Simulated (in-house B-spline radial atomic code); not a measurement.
**Es⁸¹⁺: excited configurations**

Aim: the energies of several excited configurations of Es⁸¹⁺ above a reference configuration, each from its own self-consistent run.

Method: Dirac-Hartree-Fock, average of configuration, Fermi nucleus, basis-set limit. Code: in-house B-spline radial atomic code version 1.

### 1 The atom as given

* element: einsteinium (Z = 99)
* charge: +81
* electrons: 18
* configuration: [Ne] 3s2 3p6
* Hamiltonian: Dirac-Coulomb
* nucleus: Fermi, rms radius 5.850 fm

Outer shells as boxes (Hund's rule):

[Ne] 3s2 3p6
```
[Ne] core
3s [↑↓]
3p [↑↓][↑↓][↑↓]
```

Settings of the run:

```ini
Z = 99
electrons = 18.0
configuration = [Ne] 3s2 3p6
hamiltonian = dirac
method = hf
spin_polarised = False
nucleus = fermi
rms_radius = 5.850476623640732
mass_number = 252
atomic_mass = 252.082979173
speed_of_light = 137.035999084
```

This reference run was done before. Its total energy is -25471.261307 hartree, and its levels are (the highest eight at most):

```csv
orbital,occupation,energy (eV),<r> (bohr)
1s1/2,2,-146965.4,0.01220
2s1/2,2,-34270.2,0.04990
2p1/2,2,-33414.7,0.03996
2p3/2,4,-27772.5,0.05084
3s1/2,2,-13447.9,0.1247
3p1/2,2,-13100.1,0.1160
3p3/2,4,-11590.7,0.1327
```

### 2 Configuration [Ne] 3s2 3p5 7p1

Settings: those of step 1 with these lines changed.

```diff
@@ -2,3 +2,3 @@
 electrons = 18.0
-configuration = [Ne] 3s2 3p6
+configuration = [Ne] 3s2 3p5 7p1
 hamiltonian = dirac
```

The program writes no log. Results of the run, from its result record (rounded, main fields):

```text
{
  "status": "converged",
  "scf [iteration, energy, orbital gradient]": [
    [1, -25036.740692, 21.4],
    [2, -25100.7032771, 0.718],
    [3, -25100.7733893, 0.346],
    [4, -25100.789617, 0.166],
    [5, -25100.7944951, 0.0064],
    [6, -25100.7945022, 9.63e-06],
    [7, -25100.7945022, 8.59e-08]
  ],
  "energy [hartree]": {"total": -25100.7945022, "kinetic": 34024.9676299, "nuclear": -60971.5619076, "coulomb": 2096.25826899, "exact_exchange": -250.458493477},
  "breit [hartree]": {"gaunt": 44.6845, "retardation": -4.078406, "frequency_dependence": -1.325889},
  "qed [hartree]": {"self_energy": 46.33541, "uehling": -13.10762, "wichmann_kroll": 0.7537814},
  "recoil [hartree]": 0.03616256,
  "total_with_corrections [hartree]": -25027.4965657,
  "orbitals [hartree, bohr; first row names the columns]": [
    ["name", "occ", "eps", "<r>"],
    ["1s1/2", 2.0, -5409.7888, 0.012197],
    ["2s1/2", 2.0, -1266.6988, 0.04986],
    ["2p1/2", 2.0, -1235.5099, 0.039954],
    ["2p3/2", 4.0, -1027.7992, 0.050838],
    ["3s1/2", 2.0, -498.93492, 0.12437],
    ["3p1/2", 1.6667, -486.80853, 0.11557],
    ["3p3/2", 3.3333, -430.99791, 0.13214],
    ["7p1/2", 0.33333, -76.375635, 0.79197],
    ["7p3/2", 0.66667, -72.701136, 0.83275]
  ],
  "sum_r [bohr^k]": {"-1": 616.1414, "1": 2.108335, "2": 0.9045973},
  "energy_minus_base [hartree]": 370.466805,
  "energy_minus_base_with_corrections [hartree]": 369.655125
}
```

Wall time 0.34 s (1 thread, shared host).

energy_minus_base is the energy less that of the reference run.

Radial density 4πr²n(r) and radial functions P(r) = rR(r):

```csv
r (bohr),4πr²n,3p3/2,7p3/2
0.00126,44.85,0.0253,0.0071
0.00190,70.08,0.0528,0.0148
0.00286,102.3,0.1078,0.0302
0.00429,135.4,0.2134,0.0596
0.00645,157.0,0.4086,0.1137
0.00970,154.2,0.7383,0.2039
0.0146,136.6,1.2183,0.3309
0.0219,144.0,1.7234,0.4499
0.0329,175.0,1.8538,0.4303
0.0495,141.2,0.9447,0.0845
0.0744,71.83,-1.1543,-0.4799
0.112,72.55,-2.9283,-0.4096
0.168,36.67,-2.4125,0.5991
0.253,2.814,-0.7368,0.0361
0.380,0.3222,-0.0610,-0.6419
0.571,0.9471,-0.0007,1.0286
0.858,2.039,0.0000,-1.3801
1.29,0.1903,0.0000,-0.4745
1.94,2.467e-05,0.0000,-0.0057
2.91,2.570e-10,0.0000,0.0000
```

On the record's full grid the radial density has clear maxima near r = 0.0079, 0.033, 0.11, 0.57, 0.86 bohr.

X-ray form factor of the spherical density:

```csv
sinθ/λ (1/Å),f (electrons)
0,18.000
0.1,17.935
0.2,17.752
0.3,17.488
0.4,17.191
0.6,16.658
0.8,16.292
1,15.982
1.4,15.063
1.8,13.933
2.5,11.916
4,8.302
6,5.927
```

### 3 Run with [He] 2s2 2p5 3s2 3p6 7f1

Settings: those of step 2 with these lines changed.

```diff
@@ -2,3 +2,3 @@
 electrons = 18.0
-configuration = [Ne] 3s2 3p5 7p1
+configuration = [He] 2s2 2p5 3s2 3p6 7f1
 hamiltonian = dirac
```

Main fields:

```text
{
  "status": "converged",
  "scf [iteration, energy, orbital gradient]": [
    [1, -24387.6851065, 19.8],
    [2, -24451.7766844, 0.819],
    [3, -24451.8234948, 0.397],
    [4, -24451.8344869, 0.192],
    [5, -24451.837858, 0.00618],
    [6, -24451.8378612, 1.54e-05],
    [7, -24451.8378612, 2.64e-07]
  ],
  "energy [hartree]": {"total": -24451.8378612, "kinetic": 33213.1331886, "nuclear": -59406.3110693, "coulomb": 1975.04743981, "exact_exchange": -233.707420304},
  "breit [hartree]": {"gaunt": 41.8741, "retardation": -3.78539, "frequency_dependence": -1.188079},
  "qed [hartree]": {"self_energy": 46.10963, "uehling": -13.08485, "wichmann_kroll": 0.751769},
  "recoil [hartree]": 0.03623694,
  "total_with_corrections [hartree]": -24381.1244421,
  "orbitals [hartree, bohr; first row names the columns]": [
    ["name", "occ", "eps", "<r>"],
    ["1s1/2", 2.0, -5424.3085, 0.012192],
    ["2s1/2", 2.0, -1273.9334, 0.049729],
    ["2p1/2", 1.6667, -1245.2946, 0.039909],
    ["2p3/2", 3.3333, -1036.2515, 0.05077],
    ["3s1/2", 2.0, -501.67625, 0.12387],
    ["3p1/2", 2.0, -489.48087, 0.11492],
    ["3p3/2", 4.0, -433.02906, 0.13143],
    ["7f5/2", 0.42857, -70.123358, 0.80215],
    ["7f7/2", 0.57143, -69.768888, 0.80681]
  ],
  "sum_r [bohr^k]": {"-1": 600.3306, "1": 2.167706, "2": 0.899801},
  "energy_minus_base [hartree]": 1019.42345,
  "energy_minus_base_with_corrections [hartree]": 1016.02725
}
```

It took 0.47 s on 1 thread, shared host.

### 4 Run with [He] 2s2 2p5 3s2 3p6 6p1

Settings: those of step 3 with these lines changed.

```diff
@@ -2,3 +2,3 @@
 electrons = 18.0
-configuration = [He] 2s2 2p5 3s2 3p6 7f1
+configuration = [He] 2s2 2p5 3s2 3p6 6p1
 hamiltonian = dirac
```

Main fields:

```text
{
  "status": "converged",
  "scf [iteration, energy, orbital gradient]": [
    [1, -24420.0351899, 20.0],
    [2, -24483.8688632, 0.853],
    [3, -24483.9304349, 0.411],
    [4, -24483.9447543, 0.198],
    [5, -24483.949084, 0.00717],
    [6, -24483.9490897, 1.14e-05],
    [7, -24483.9490897, 1.45e-07]
  ],
  "energy [hartree]": {"total": -24483.9490897, "kinetic": 33255.0919772, "nuclear": -59490.0807341, "coulomb": 1984.93737406, "exact_exchange": -233.897706914},
  "breit [hartree]": {"gaunt": 41.96715, "retardation": -3.801908, "frequency_dependence": -1.192957},
  "qed [hartree]": {"self_energy": 46.12374, "uehling": -13.08644, "wichmann_kroll": 0.751892},
  "recoil [hartree]": 0.03621712,
  "total_with_corrections [hartree]": -24413.1513872,
  "orbitals [hartree, bohr; first row names the columns]": [
    ["name", "occ", "eps", "<r>"],
    ["1s1/2", 2.0, -5423.5232, 0.012192],
    ["2s1/2", 2.0, -1273.326, 0.049732],
    ["2p1/2", 1.6667, -1244.6565, 0.039911],
    ["2p3/2", 3.3333, -1035.6524, 0.050774],
    ["3s1/2", 2.0, -501.1916, 0.12388],
    ["3p1/2", 2.0, -488.99128, 0.11493],
    ["3p3/2", 4.0, -432.55272, 0.13144],
    ["6p1/2", 0.33333, -106.01216, 0.56703],
    ["6p3/2", 0.66667, -100.04224, 0.60175]
  ],
  "sum_r [bohr^k]": {"-1": 601.1768, "1": 1.95318, "2": 0.5586676},
  "energy_minus_base [hartree]": 987.312218,
  "energy_minus_base_with_corrections [hartree]": 984.000303
}
```

It took 0.31 s on 1 thread, shared host.

### 5 Configuration [He] 2s2 2p5 3s2 3p6 5s1

Settings: those of step 4 with these lines changed.

```diff
@@ -2,3 +2,3 @@
 electrons = 18.0
-configuration = [He] 2s2 2p5 3s2 3p6 6p1
+configuration = [He] 2s2 2p5 3s2 3p6 5s1
 hamiltonian = dirac
```

Main fields:

```text
{
  "status": "converged",
  "scf [iteration, energy, orbital gradient]": [
    [1, -24477.0609667, 19.8],
    [2, -24540.8023718, 0.818],
    [3, -24540.8549135, 0.396],
    [4, -24540.8671974, 0.191],
    [5, -24540.8709416, 0.00643],
    [6, -24540.8709457, 1.24e-05],
    [7, -24540.8709457, 2.31e-07]
  ],
  "energy [hartree]": {"total": -24540.8709457, "kinetic": 33341.5879782, "nuclear": -59650.5407481, "coulomb": 2002.38305375, "exact_exchange": -234.301229588},
  "breit [hartree]": {"gaunt": 42.01439, "retardation": -3.806611, "frequency_dependence": -1.185863},
  "qed [hartree]": {"self_energy": 46.25692, "uehling": -13.12762, "wichmann_kroll": 0.7540503},
  "recoil [hartree]": 0.03638813,
  "total_with_corrections [hartree]": -24469.929289,
  "orbitals [hartree, bohr; first row names the columns]": [
    ["name", "occ", "eps", "<r>"],
    ["1s1/2", 2.0, -5422.3449, 0.012192],
    ["2s1/2", 2.0, -1272.3076, 0.049732],
    ["2p1/2", 1.6667, -1243.5678, 0.039914],
    ["2p3/2", 3.3333, -1034.5945, 0.050777],
    ["3s1/2", 2.0, -500.31105, 0.12389],
    ["3p1/2", 2.0, -488.0481, 0.11495],
    ["3p3/2", 4.0, -431.63744, 0.13148],
    ["5s1/2", 1.0, -158.95469, 0.38603]
  ],
  "sum_r [bohr^k]": {"-1": 602.7986, "1": 1.749244, "2": 0.3345615},
  "energy_minus_base [hartree]": 930.390362,
  "energy_minus_base_with_corrections [hartree]": 927.222401
}
```

It took 0.29 s on 1 thread, shared host.

### 6 [Ne] 3s2 3p5 5g1

Settings: those of step 5 with these lines changed.

```diff
@@ -2,3 +2,3 @@
 electrons = 18.0
-configuration = [He] 2s2 2p5 3s2 3p6 5s1
+configuration = [Ne] 3s2 3p5 5g1
 hamiltonian = dirac
```

Main fields:

```text
{
  "status": "converged",
  "scf [iteration, energy, orbital gradient]": [
    [1, -25098.1216058, 21.4],
    [2, -25162.1973934, 0.715],
    [3, -25162.2664589, 0.345],
    [4, -25162.2824519, 0.166],
    [5, -25162.2872635, 0.00632],
    [6, -25162.2872704, 9.34e-06],
    [7, -25162.2872704, 8.96e-08]
  ],
  "energy [hartree]": {"total": -25162.2872704, "kinetic": 34080.8342013, "nuclear": -61116.8243959, "coulomb": 2124.07567174, "exact_exchange": -250.3727475},
  "breit [hartree]": {"gaunt": 44.62576, "retardation": -4.068087, "frequency_dependence": -1.32296},
  "qed [hartree]": {"self_energy": 46.32655, "uehling": -13.10664, "wichmann_kroll": 0.7537053},
  "recoil [hartree]": 0.0363511,
  "total_with_corrections [hartree]": -25089.0425909,
  "orbitals [hartree, bohr; first row names the columns]": [
    ["name", "occ", "eps", "<r>"],
    ["1s1/2", 2.0, -5408.2838, 0.012197],
    ["2s1/2", 2.0, -1265.0808, 0.049858],
    ["2p1/2", 2.0, -1233.9122, 0.039952],
    ["2p3/2", 4.0, -1026.1753, 0.050835],
    ["3s1/2", 2.0, -497.22435, 0.12437],
    ["3p1/2", 1.6667, -485.10167, 0.11556],
    ["3p3/2", 3.3333, -429.28776, 0.13215],
    ["5g7/2", 0.44444, -135.69365, 0.32978],
    ["5g9/2", 0.55556, -135.19887, 0.33185]
  ],
  "sum_r [bohr^k]": {"-1": 617.6087, "1": 1.620116, "2": 0.2721406},
  "energy_minus_base [hartree]": 308.974037,
  "energy_minus_base_with_corrections [hartree]": 308.109099
}
```

Run time: 0.43 s. Hardware: 1 thread, shared host.

### 7 All configurations in order

| net move | configuration | energy above the reference (eV) | with Breit, QED, recoil (eV) | largest <r> (bohr) |
| --- | --- | --- | --- | --- |
| 3p → 5g | [Ne] 3s2 3p5 5g1 | 8407.61 | 8384.08 | 0.332 |
| 3p → 7p | [Ne] 3s2 3p5 7p1 | 10080.9 | 10058.8 | 0.833 |
| 2p → 5s | [He] 2s2 2p5 3s2 3p6 5s1 | 25317.2 | 25231.0 | 0.386 |
| 2p → 6p | [He] 2s2 2p5 3s2 3p6 6p1 | 26866.1 | 26776.0 | 0.602 |
| 2p → 7f | [He] 2s2 2p5 3s2 3p6 7f1 | 27739.9 | 27647.5 | 0.807 |

Quantum defects of the promoted electron, δ = n − ζ/√(−2ε) with ζ = 82 and ε its orbital energy in hartree:

| promotion | δ |
| --- | --- |
| 3p → 5g | 0.017 |
| 3p → 7p | 0.256 |
| 2p → 5s | 0.401 |
| 2p → 6p | 0.260 |
| 2p → 7f | 0.066 |

**Reading.** At the bottom stands 3p → 5g (8407.61 eV), at the top 2p → 7f (27739.9 eV). 3 of them lie more than 2 % above the ionisation threshold that Koopmans' theorem gives (11590.7 eV), where such states can decay by emitting an electron. Of those tabulated, the defect is largest for 5s (0.40) and least for 5g (0.02); at this charge much of the defect is relativistic. Two partly filled shells share a symmetry and can mix in the average, which may lower the energy, for: 3p → 7p; 2p → 6p. These are averages over configurations, without correlation, not spectroscopic levels.
